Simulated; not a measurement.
# BaSn: a trial structure relaxed

Aim: relax a trial structure of BaSn and see where it ends.

Method: DFT PBE, scalar-relativistic, plane waves, PAW.

### 1 Starting point

It takes space group P6_3/mmc (No. 194, hexagonal). Conventional cell: a = 4.404 Å, b = 4.404 Å, c = 7.506 Å, α = 90.00°, β = 90.00°, γ = 120.00°. Around Ba (site symmetry -3m) lie 6 Sn at 3.16 Å. Around Sn (site symmetry -6m2) lie 6 Ba at 3.16 Å.

As a file:

```cif
data_structure
_symmetry_space_group_name_H-M 'P6_3/mmc'
_symmetry_Int_Tables_number 194
_cell_length_a 4.4041
_cell_length_b 4.4041
_cell_length_c 7.5063
_cell_angle_alpha 90.000
_cell_angle_beta 90.000
_cell_angle_gamma 120.000
_cell_volume 126.09
loop_
_atom_site_label
_atom_site_type_symbol
_atom_site_symmetry_multiplicity
_atom_site_Wyckoff_symbol
_atom_site_fract_x
_atom_site_fract_y
_atom_site_fract_z
_atom_site_occupancy
Ba1 Ba 2 a 0.00000 0.00000 0.50000 1
Sn1 Sn 2 c 0.33333 0.66667 0.25000 1
```

The cell is invented: species swapped into a database cell of TmTe (P6_3/mmc, No. 194), with Ba on the Tm sites and Sn on the Te sites. The dimensions are guesses.

### 2 A first look at the guess

input.yaml

```yaml
crystal:
  lattice:
    - [4.40413312, 0.0, 0.0]
    - [-2.20206656, 3.81409117, 0.0]
    - [0.0, 0.0, 7.5063484]
  atoms:
    - { symbol: Ba, position: [0.0, 0.0, 0.5] }
    - { symbol: Ba, position: [0.0, 0.0, 0.0] }
    - { symbol: Sn, position: [0.33333333, 0.66666667, 0.25] }
    - { symbol: Sn, position: [0.66666667, 0.33333333, 0.75] }
basis:
  ecutwfc: 420
kpoints:
  mp_grid: { grid: [6, 6, 2] }
hamiltonian:
  xc: pbe
scf:
  occupations: { method: gaussian, width: 0.1 }
  lower_state_search: "off"
output:
  forces: true
  stress: true
  eigenvalues: true
```

The run is started by

```sh
$ dft run input.yaml --threads 1 --pin off --max-ram 2048MiB --backend cpu --events-out ev --progress --plain --runs-dir out
```

What it wrote, shortened:

```text
[...]
SCF converged after 8 iterations
Free energy (F): -23946.033826 eV
[...]
E sigma→0 (E₀):  -23946.013512 eV
Entropy (-TS):   -0.040628 eV (-10.157 meV/atom)
Fermi energy:    10.514083 eV
[...]
--- Forces (eV/Å), atoms counted from 1 ---
  atom   1  Ba     0.00000000    -0.00000000     0.00000000
  atom   2  Ba    -0.00000000    -0.00000000     0.00000000
  atom   3  Sn     0.00000000    -0.00000000     0.00000000
  atom   4  Sn     0.00000000     0.00000000     0.00000000
[...]
--- Stress (GPa, compression-positive) ---
       14.558617      -0.000000       0.000000
        0.000000      14.558617       0.000000
        0.000000       0.000000      16.299887
  P = ⅓ Tr σ = 15.1390 GPa (151.390 kbar)
--- Band table (eV; the first three rows and the last of 14) ---
[...]
```

It took 2.2 s on 1 thread of Intel Xeon 6975P-C (Granite Rapids), shared host; peak memory 0.55 GiB.

The probe gives pressure 15.1 GPa, largest force 0.00 eV/Å, gap on this mesh none (metal). A cheap, loose relaxation comes first.

### 3 Rough relaxation on the coarse mesh

input.yaml, as its differences from that of step 2:

```diff
@@ -23 +23,6 @@
   eigenvalues: true
+relax:
+  adjacent_minimum: "off"
+  f_tol: 0.04
+  max_steps: 70
+  cell: { stress_tol: 0.4 }
```

The run is started by

```sh
$ dft run input.yaml --threads 1 --pin off --max-ram 2048MiB --backend cpu --events-out ev --progress --plain --runs-dir out
```

What it wrote:

```text
Warning: RAYON_NUM_THREADS=1 ignored (pool sized by the plan → 1); use --threads N
Engine: dft, x86_64-unknown-linux-gnu
Pseudopotentials: kind: paw
Pseudopotential: Ba, paw, valence charge 10, recommended cutoff 420 eV (normal), Ba.paw
Pseudopotential: Sn, paw, valence charge 14, recommended cutoff 420 eV (normal), Sn.paw
Functional definition: PBE
  parameter kappa = 0.804
  parameter beta = 0.06672455060314922
  exchange = pbe_x(kappa = kappa, mu = beta*pi^2/3)
  correlation = pbe_c(beta = beta)
Crystal: 4 atoms, lattice volume = 126.090 Å³
Basis set: ecut = 420 eV, 2491 PW (Γ), exchange–correlation on 60×60×108 points (8 copies of the dense FFT grid, shifted against one another)
Bands: 29, of which v1, the nominal top of the filled ones, is band 24 counted from 1 (23 counted from 0)
Symmetry: 24 space group operations
Space group: P63/mmc (ITA 194), of the structure as read, at distance tolerance 5.0e-5 Å
k-points: 14 of 72
Non-local potential: Ba, projectors of the file, l = 0: 3, l = 1: 2, l = 2: 2, l = 3: 2
Non-local potential: Sn, projectors of the file, l = 0: 2, l = 1: 2, l = 2: 2, l = 3: 2
PAW form: soft (Blöchl's): semilocal exchange-correlation on the pseudo side does not see the compensation charge
PAW one-centre angular grid: Ba, 194 points (default); XC on 64 Gauss nodes
PAW one-centre angular grid: Sn, 590 points (default); XC on 64 Gauss nodes
Initial density: superposition of atomic densities (neutral atoms: chi_scale 0, normalization atom), corrected by the library's trained network
Initial wavefunctions: pseudopotential atomic-orbital guess
Functional: x = pbe(κ = 0.804, μ = 0.2195149727645171), c = pbe(β = 0.06672455060314922)
SCF iter   1: F=—  HF=-23946.037452 eV  |F-HF|=—  |Δ(HF+E_count)|=         —  Δρ=2.97e-3  dr2=1.41e-2  ethr=1.77e-3  ⟨swp⟩=9.0  Hψ=2178  notcnv=0
preconditioner: auto → Kerker (q_TF=auto, 2.323 Å⁻¹)  [metal: Δε(μ)=0.031 eV  Ē_g=15.619 eV  σ=0.100 eV  W_gap=0.17  n_scr=22 (ndim 8)  ℏωp=21.9 eV  f_vac=0.000  D(μ)=7.77/eV (n_scr^D=84)]
SCF iter   2: F=—  HF=-23946.034070 eV  |F-HF|=—  |Δ(HF+E_count)|=   3.38e-3  Δρ=1.88e-3  dr2=5.46e-3  ethr=2.93e-5  ⟨swp⟩=2.2  Hψ=748  notcnv=0
SCF iter   3: F=—  HF=-23946.034112 eV  |F-HF|=—  |Δ(HF+E_count)|=   4.15e-5  Δρ=8.05e-4  dr2=7.63e-4  ethr=1.14e-5  ⟨swp⟩=2.3  Hψ=649  notcnv=0
SCF iter   4: F=—  HF=-23946.033848 eV  |F-HF|=—  |Δ(HF+E_count)|=   2.63e-4  Δρ=3.77e-4  dr2=1.62e-4  ethr=1.59e-6  ⟨swp⟩=2.0  Hψ=684  notcnv=0
SCF iter   5: F=—  HF=-23946.033839 eV  |F-HF|=—  |Δ(HF+E_count)|=   9.28e-6  Δρ=1.50e-4  dr2=1.83e-5  ethr=3.37e-7  ⟨swp⟩=2.0  Hψ=719  notcnv=0
SCF iter   6: F=—  HF=-23946.033827 eV  |F-HF|=—  |Δ(HF+E_count)|=   1.15e-5  Δρ=5.46e-5  dr2=2.54e-6  ethr=3.81e-8  ⟨swp⟩=2.0  Hψ=672  notcnv=0
SCF iter   7: F=—  HF=-23946.033826 eV  |F-HF|=—  |Δ(HF+E_count)|=   1.34e-6  Δρ=1.34e-5  dr2=1.58e-7  ethr=5.30e-9  ⟨swp⟩=2.0  Hψ=713  notcnv=0
SCF iter   8: F=-23946.033826 eV  HF=-23946.033826 eV  |F-HF|=6.77e-10  |Δ(HF+E_count)|=   8.82e-8  Δρ=9.26e-7  dr2=1.26e-9  ethr=2.08e-10  ⟨swp⟩=7.7  Hψ=1942  notcnv=0
SCF 1 converged in 8 iterations: F = -23946.033826 eV  dr2 = 1.26e-9
relax step   1: F+E_penalty+E_count = -23946.03382600 eV  Δ(F+E_penalty+E_count) = +0.000e0 eV  max|allowed force component| = 6.939e-18 eV/Å  Δτ_max = 0.0000 Å  P = +15.139 GPa  Ω = 126.090 Å³  (8 SCF iters, dr2 threshold 1.00e-7 eV, accepted)
Crystal: 4 atoms, lattice volume = 144.921 Å³
Basis set: ecut = 420 eV, 2877 PW (Γ), exchange–correlation on 60×60×108 points (8 copies of the dense FFT grid, shifted against one another)
Initial density: handed on by an earlier stage of this run
Initial wavefunctions: those handed on with the density
iter 1 solved again at ethr=1.70e-4 eV; its pass at ethr=3.10e-3 eV (dr2=8.16e-2 eV) is discarded
SCF iter   1: F=—  HF=-23947.338489 eV  |F-HF|=—  |Δ(HF+E_count)|=         —  Δρ=5.71e-3  dr2=8.39e-2  ethr=1.70e-4  ⟨swp⟩=1.5  Hψ=2794  notcnv=0
preconditioner: auto → Kerker (q_TF=auto, 2.269 Å⁻¹)  [metal: Δε(μ)=0.032 eV  Ē_g=9.503 eV  σ=0.100 eV  W_gap=0.17  n_scr=34 (ndim 8)  ℏωp=15.1 eV  f_vac=0.000  D(μ)=6.61/eV (n_scr^D=66)]
SCF iter   2: F=—  HF=-23947.320804 eV  |F-HF|=—  |Δ(HF+E_count)|=   1.77e-2  Δρ=3.42e-3  dr2=3.13e-2  ethr=1.70e-4  ⟨swp⟩=1.6  Hψ=591  notcnv=0
SCF iter   3: F=—  HF=-23947.311643 eV  |F-HF|=—  |Δ(HF+E_count)|=   9.16e-3  Δρ=5.48e-4  dr2=8.65e-4  ethr=6.52e-5  ⟨swp⟩=2.1  Hψ=575  notcnv=0
SCF iter   4: F=—  HF=-23947.311789 eV  |F-HF|=—  |Δ(HF+E_count)|=   1.46e-4  Δρ=2.46e-4  dr2=1.74e-4  ethr=1.80e-6  ⟨swp⟩=2.1  Hψ=737  notcnv=0
SCF iter   5: F=—  HF=-23947.311779 eV  |F-HF|=—  |Δ(HF+E_count)|=   9.86e-6  Δρ=8.76e-5  dr2=2.69e-5  ethr=3.63e-7  ⟨swp⟩=2.2  Hψ=723  notcnv=0
SCF iter   6: F=—  HF=-23947.311778 eV  |F-HF|=—  |Δ(HF+E_count)|=   1.45e-6  Δρ=2.46e-5  dr2=1.85e-6  ethr=5.61e-8  ⟨swp⟩=2.2  Hψ=742  notcnv=0
SCF iter   7: F=-23947.311777 eV  HF=-23947.311777 eV  |F-HF|=1.47e-8  |Δ(HF+E_count)|=   3.66e-7  Δρ=5.90e-6  dr2=7.04e-8  ethr=8.33e-10  ⟨swp⟩=9.0  Hψ=2381  notcnv=0
SCF 2 converged in 7 iterations: F = -23947.311777 eV  dr2 = 7.04e-8
relax step   2: F+E_penalty+E_count = -23947.31177746 eV  Δ(F+E_penalty+E_count) = -1.278e0 eV  max|allowed force component| = 8.674e-18 eV/Å  Δτ_max = 0.0000 Å  P = +7.273 GPa  Ω = 144.921 Å³  energy of the carried Pulay correction = -1.363e-3 eV  (7 SCF iters, dr2 threshold 4.00e-7 eV, accepted)
Crystal: 4 atoms, lattice volume = 158.822 Å³
Basis set: ecut = 420 eV, 3069 PW (Γ), exchange–correlation on 60×60×108 points (8 copies of the dense FFT grid, shifted against one another)
iter 1 solved again at ethr=6.97e-5 eV; its pass at ethr=3.10e-3 eV (dr2=3.35e-2 eV) is discarded
SCF iter   1: F=—  HF=-23947.824349 eV  |F-HF|=—  |Δ(HF+E_count)|=         —  Δρ=3.41e-3  dr2=3.61e-2  ethr=6.97e-5  ⟨swp⟩=2.3  Hψ=3025  notcnv=0
preconditioner: auto → Kerker (q_TF=auto, 2.235 Å⁻¹)  [metal: Δε(μ)=0.089 eV  Ē_g=9.467 eV  σ=0.100 eV  W_gap=0.47  n_scr=34 (ndim 8)  ℏωp=14.4 eV  f_vac=0.000  D(μ)=6.69/eV (n_scr^D=54)]
SCF iter   2: F=—  HF=-23947.816677 eV  |F-HF|=—  |Δ(HF+E_count)|=   7.67e-3  Δρ=2.14e-3  dr2=1.50e-2  ethr=6.97e-5  ⟨swp⟩=1.1  Hψ=408  notcnv=0
SCF iter   3: F=—  HF=-23947.812626 eV  |F-HF|=—  |Δ(HF+E_count)|=   4.05e-3  Δρ=3.12e-4  dr2=3.13e-4  ethr=3.13e-5  ⟨swp⟩=2.9  Hψ=774  notcnv=0
SCF iter   4: F=—  HF=-23947.812583 eV  |F-HF|=—  |Δ(HF+E_count)|=   4.29e-5  Δρ=1.50e-4  dr2=1.02e-4  ethr=6.53e-7  ⟨swp⟩=2.1  Hψ=748  notcnv=0
SCF iter   5: F=—  HF=-23947.812580 eV  |F-HF|=—  |Δ(HF+E_count)|=   2.83e-6  Δρ=6.50e-5  dr2=1.44e-5  ethr=2.12e-7  ⟨swp⟩=2.9  Hψ=769  notcnv=0
SCF iter   6: F=—  HF=-23947.812576 eV  |F-HF|=—  |Δ(HF+E_count)|=   3.94e-6  Δρ=1.92e-5  dr2=6.10e-7  ethr=3.00e-8  ⟨swp⟩=2.6  Hψ=845  notcnv=0
SCF iter   7: F=-23947.812576 eV  HF=-23947.812576 eV  |F-HF|=2.83e-8  |Δ(HF+E_count)|=   1.04e-7  Δρ=5.29e-6  dr2=9.22e-8  ethr=8.33e-10  ⟨swp⟩=8.7  Hψ=2418  notcnv=0
SCF 3 converged in 7 iterations: F = -23947.812576 eV  dr2 = 9.22e-8
relax step   3: F+E_penalty+E_count = -23947.81257578 eV  Δ(F+E_penalty+E_count) = -5.008e-1 eV  max|allowed force component| = 4.915e-18 eV/Å  Δτ_max = 0.0000 Å  P = +3.661 GPa  Ω = 158.822 Å³  energy of the carried Pulay correction = -2.256e-3 eV  (7 SCF iters, dr2 threshold 4.00e-7 eV, accepted)
[... from here on, the SCF cycles and remarks between the steps are left out ...]
relax step   4: F+E_penalty+E_count = -23948.04293925 eV  Δ(F+E_penalty+E_count) = -2.304e-1 eV  max|allowed force component| = 1.735e-18 eV/Å  Δτ_max = 0.0000 Å  P = +1.572 GPa  Ω = 169.595 Å³  energy of the carried Pulay correction = -2.892e-3 eV  (7 SCF iters, dr2 threshold 4.00e-7 eV, accepted)
relax step   5: F+E_penalty+E_count = -23948.17442797 eV  Δ(F+E_penalty+E_count) = -1.315e-1 eV  max|allowed force component| = 8.674e-18 eV/Å  Δτ_max = 0.0000 Å  P = +0.439 GPa  Ω = 176.430 Å³  energy of the carried Pulay correction = -3.274e-3 eV  (6 SCF iters, dr2 threshold 4.00e-7 eV, accepted)
relax step   6: F+E_penalty+E_count = -23948.28745342 eV  Δ(F+E_penalty+E_count) = -1.130e-1 eV  max|allowed force component| = 1.850e-17 eV/Å  Δτ_max = 0.0000 Å  P = -0.319 GPa  Ω = 179.158 Å³  energy of the carried Pulay correction = -3.425e-3 eV  (7 SCF iters, dr2 threshold 4.00e-7 eV, accepted)
relax step   7: F+E_penalty+E_count = -23948.36565079 eV  Δ(F+E_penalty+E_count) = -7.820e-2 eV  max|allowed force component| = 2.313e-17 eV/Å  Δτ_max = 0.0000 Å  P = -0.874 GPa  Ω = 177.897 Å³  energy of the carried Pulay correction = -3.362e-3 eV  (6 SCF iters, dr2 threshold 4.00e-7 eV, accepted)
relax step   8: F+E_penalty+E_count = -23948.39826605 eV  Δ(F+E_penalty+E_count) = -3.262e-2 eV  max|allowed force component| = 2.718e-17 eV/Å  Δτ_max = 0.0000 Å  P = -0.796 GPa  Ω = 172.989 Å³  energy of the carried Pulay correction = -3.097e-3 eV  (7 SCF iters, dr2 threshold 4.00e-7 eV, accepted)
relax step   9: F+E_penalty+E_count = -23948.41159571 eV  Δ(F+E_penalty+E_count) = -1.333e-2 eV  max|allowed force component| = 2.255e-17 eV/Å  Δτ_max = 0.0000 Å  P = +0.157 GPa  Ω = 166.380 Å³  energy of the carried Pulay correction = -2.723e-3 eV  (6 SCF iters, dr2 threshold 4.00e-7 eV, accepted)
relax step  10: F+E_penalty+E_count = -23948.58285047 eV  Δ(F+E_penalty+E_count) = -1.713e-1 eV  max|allowed force component| = 1.966e-17 eV/Å  Δτ_max = 0.0000 Å  P = +1.454 GPa  Ω = 166.380 Å³  stress off target by 3.68e0 GPa  SCF on the basis re-selected at this cell (its energy is not comparable with the rows above)  (7 SCF iters)
relax step  11: F+E_penalty+E_count = -23948.68804740 eV  Δ(F+E_penalty+E_count) = -1.052e-1 eV  max|allowed force component| = 1.850e-17 eV/Å  Δτ_max = 0.0000 Å  P = +0.768 GPa  Ω = 167.466 Å³  energy of the carried Pulay correction = -3.551e-5 eV  (6 SCF iters, dr2 threshold 4.00e-7 eV, accepted)
relax step  12: F+E_penalty+E_count = -23948.72687482 eV  Δ(F+E_penalty+E_count) = -3.883e-2 eV  max|allowed force component| = 1.619e-17 eV/Å  Δτ_max = 0.0000 Å  P = +0.125 GPa  Ω = 168.478 Å³  energy of the carried Pulay correction = -6.827e-5 eV  (6 SCF iters, dr2 threshold 4.00e-7 eV, accepted)
iter 1 solved again at ethr=2.29e-7 eV; its pass at ethr=3.10e-3 eV (dr2=1.10e-4 eV) is discarded
SCF iter   1: F=—  HF=-23948.726983 eV  |F-HF|=—  |Δ(HF+E_count)|=         —  Δρ=3.43e-5  dr2=5.45e-7  ethr=2.29e-7  ⟨swp⟩=3.5  Hψ=3451  notcnv=0
preconditioner: auto → Kerker (q_TF=auto, 2.213 Å⁻¹)  [metal: Δε(μ)=0.029 eV  Ē_g=9.529 eV  σ=0.100 eV  W_gap=0.16  n_scr=36 (ndim 8)  ℏωp=14.0 eV  f_vac=0.000  D(μ)=5.96/eV (n_scr^D=50)]
SCF iter   2: F=—  HF=-23948.726989 eV  |F-HF|=—  |Δ(HF+E_count)|=   5.17e-6  Δρ=1.88e-5  dr2=2.43e-7  ethr=1.14e-9  ⟨swp⟩=2.0  Hψ=741  notcnv=0
SCF iter   3: F=—  HF=-23948.726989 eV  |F-HF|=—  |Δ(HF+E_count)|=   3.40e-7  Δρ=3.12e-6  dr2=3.72e-8  ethr=5.06e-10  ⟨swp⟩=2.0  Hψ=489  notcnv=0
SCF iter   4: F=—  HF=-23948.726989 eV  |F-HF|=—  |Δ(HF+E_count)|=  6.08e-10  Δρ=1.80e-6  dr2=6.56e-9  ethr=7.74e-11  ⟨swp⟩=3.0  Hψ=734  notcnv=0
SCF iter   5: F=-23948.726989 eV  HF=-23948.726989 eV  |F-HF|=3.64e-11  |Δ(HF+E_count)|=   2.45e-9  Δρ=2.44e-7  dr2=1.10e-10  ethr=5.33e-12  ⟨swp⟩=8.0  Hψ=1892  notcnv=0
SCF 13 converged in 5 iterations: F = -23948.726989 eV  dr2 = 1.10e-10
relax step  13: F+E_penalty+E_count = -23948.72698898 eV  Δ(F+E_penalty+E_count) = -1.142e-4 eV  max|allowed force component| = 2.024e-17 eV/Å  Δτ_max = 0.0000 Å  P = +0.125 GPa  Ω = 168.478 Å³  stress off target by 3.05e-1 GPa  SCF on the basis re-selected at this cell (its energy is not comparable with the rows above)  (5 SCF iters)
basis re-selected at this cell: Δ(F+E_penalty+E_count) = -1.142e-4 eV, ΔP = +0.000 GPa vs the last step (what re-selecting the basis moved, of the pressure what is left beyond the Pulay correction that the steps carried, after the strain that the cell walked since its last selection, with what the two solves' SCF thresholds leave and, on support functions, any second-order correction that the steps lacked; it is no measure of the basis error at this ecutwfc). This SCF's stress stands 3.05e-1 GPa from its target on what of the cell is left free (relax.cell.stress_tol is 4.00e-1 GPa) and its largest allowed force component is 2.02e-17 eV/Å (relax.f_tol is 4.00e-2 eV/Å): within both
SCF converged after 5 iterations
Free energy (F): -23948.726989 eV
Harris-Foulkes:  -23948.726989 eV  (|F-HF|=3.64e-11)
Internal energy: -23948.697173 eV  (E = F + TS)
E sigma→0 (E₀):  -23948.712081 eV
Entropy (-TS):   -0.029816 eV (-7.454 meV/atom)
Fermi energy:    7.457415 eV
--- Per-component energies (eV) ---
  E_band       = -368.114179
  E_kinetic    = 708.109822
  E_local      = -2943.841662  (includes V_loc(G=0)·N_el)
  E_nonlocal   = 48.875033
  E_hartree    = 1530.245511
  E_xc         = -1099.614938
  E_vxc        = -461.037512  (∫ρ·V_xc dr)
  E_paw        = -18723.266537  (= ΣΔE_a)
  E_vpaw       = -780.710509  (= ΣTr[D̂ρ^β])
  E_aug_tail   = -0.000004  (compensation charges beyond the density's cutoff)
  E_ewald      = -3469.204399
  E_smearing   = -0.029816  (= −TS)
  E_closure    = -0.000000  (closes the sum)
  Σ components = -23948.726989   (vs F -23948.726989, Δ=0.00e0)
--- Forces (eV/Å), atoms counted from 1 ---
  atom   1  Ba     0.00000000     0.00000000     0.00000000
  atom   2  Ba     0.00000000    -0.00000000    -0.00000000
  atom   3  Sn     0.00000000     0.00000000     0.00000000
  atom   4  Sn     0.00000000    -0.00000000     0.00000000
  max |Σ_I F_I| component: 6.94e-18 eV/Å
--- Stress (GPa, compression-positive) ---
        0.034514      -0.000000       0.000000
        0.000000       0.034514       0.000000
        0.000000       0.000000       0.305150
  P = ⅓ Tr σ = 0.1247 GPa (1.247 kbar)
--- Band table (eV; the first three rows and the last of 14) ---
  k-point 0: bands = ["-20.7133", "-20.7110", "-13.5667", "-13.5667", "-13.5665", "-13.5665", "-13.4470", "-13.4470", "-13.4467", "-13.4467", "-13.3957", "-13.3954", "-6.0718", "-5.9323", "-5.7127", "-5.7127", "-5.7072", "-5.7072", "0.0535", "0.7849", "4.9222", "7.3271", "7.4440", "8.6195", "8.6195", "9.6146", "9.8528", "9.8528", "9.9270"]
  k-point 1: bands = ["-20.7121", "-20.7121", "-13.5666", "-13.5666", "-13.5666", "-13.5666", "-13.4469", "-13.4469", "-13.4469", "-13.4469", "-13.3955", "-13.3955", "-6.0037", "-6.0037", "-5.7100", "-5.7100", "-5.7100", "-5.7100", "0.3896", "0.3896", "5.7615", "5.7615", "8.8081", "8.8081", "8.9651", "8.9651", "8.9651", "8.9651", "10.6329"]
  k-point 2: bands = ["-20.7011", "-20.6991", "-13.5667", "-13.5666", "-13.5634", "-13.5632", "-13.4488", "-13.4478", "-13.4476", "-13.4470", "-13.3940", "-13.3939", "-6.0280", "-5.9029", "-5.8681", "-5.8548", "-5.7460", "-5.7386", "0.3303", "0.8680", "5.3779", "7.0860", "7.7021", "7.8392", "8.0581", "8.6016", "9.2664", "9.3731", "9.9317"]
  k-point 13: bands = ["-20.6574", "-20.6574", "-13.5600", "-13.5600", "-13.5590", "-13.5590", "-13.4514", "-13.4514", "-13.4507", "-13.4507", "-13.3884", "-13.3884", "-6.1080", "-6.1080", "-6.1052", "-6.1052", "-5.8336", "-5.8336", "1.4663", "1.4663", "6.0189", "6.0189", "6.4220", "6.4220", "6.9164", "6.9164", "9.1311", "9.1311", "10.7490"]
--- Relaxed structure (11 steps of the walk, 11 accepted, 2 SCFs on fresh bases) ---
  F+E_penalty+E_count = -23948.72698898 eV   max|allowed force component| = 2.024e-17 eV/Å   (the final SCF, on the basis selected at the relaxed cell)
  cell:  # Å, volume = 168.4778 Å³
    - [4.277914621217611, 0.0, 0.0]
    - [-2.1389573106088053, 3.704782737195335, 0.0]
    - [0.0, 0.0, 10.630359227358378]
  atoms:
    - { symbol: Ba, position: [-9.617117251519637e-35, -8.073959429214666e-35, 0.4999999999999999] }
    - { symbol: Ba, position: [-9.024433442854224e-35, -6.706383239249968e-35, 5.4830888927019445e-36] }
    - { symbol: Sn, position: [0.33333333333333326, 0.6666666666666665, 0.24999999999999994] }
    - { symbol: Sn, position: [0.6666666666666665, 0.33333333333333326, 0.7499999999999999] }
```

It took 30 s on 1 thread of Intel Xeon 6975P-C (Granite Rapids), shared host; peak memory 0.6 GiB.

Relaxation path:

| step | energy from step 1 (eV/cell) | largest force component (eV/Å) | pressure (GPa) | volume (Å³) |
| --- | --- | --- | --- | --- |
| 1 | 0.0000 | 0.0000 | 15.14 | 126.09 |
| 2 | -1.2780 | 0.0000 | 7.27 | 144.92 |
| 3 | -1.7788 | 0.0000 | 3.66 | 158.82 |
| 4 | -2.0091 | 0.0000 | 1.57 | 169.59 |
| 5 | -2.1406 | 0.0000 | 0.44 | 176.43 |
| 6 | -2.2536 | 0.0000 | -0.32 | 179.16 |
| 7 | -2.3318 | 0.0000 | -0.87 | 177.90 |
| 8 | -2.3644 | 0.0000 | -0.80 | 172.99 |
| 9 | -2.3778 | 0.0000 | 0.16 | 166.38 |
| 10 | -2.5490 | 0.0000 | 1.45 | 166.38 |
| 11 | -2.6542 | 0.0000 | 0.77 | 167.47 |
| 12 | -2.6930 | 0.0000 | 0.12 | 168.48 |
| 13 | -2.6932 | 0.0000 | 0.12 | 168.48 |

Step 1 is the start. Steps 10, 13 each repeat the geometry before them on a plane-wave basis chosen anew, so the energy can jump there without any move.

|  | before | after | change |
| --- | --- | --- | --- |
| a (Å) | 4.404 | 4.278 | -2.9 % |
| b (Å) | 4.404 | 4.278 | -2.9 % |
| c (Å) | 7.506 | 10.630 | +41.6 % |
| volume (Å³/atom) | 31.52 | 42.12 | +33.6 % |
| shortest distance (Å) | 3.160 | 3.628 | +14.8 % |
| space group (0.01 Å) | P6_3/mmc | P6_3/mmc | same |

Forces and stress were held to the start's 24 operations: a distortion of lower symmetry was not tested.

(Continued in part 2 of 2.)
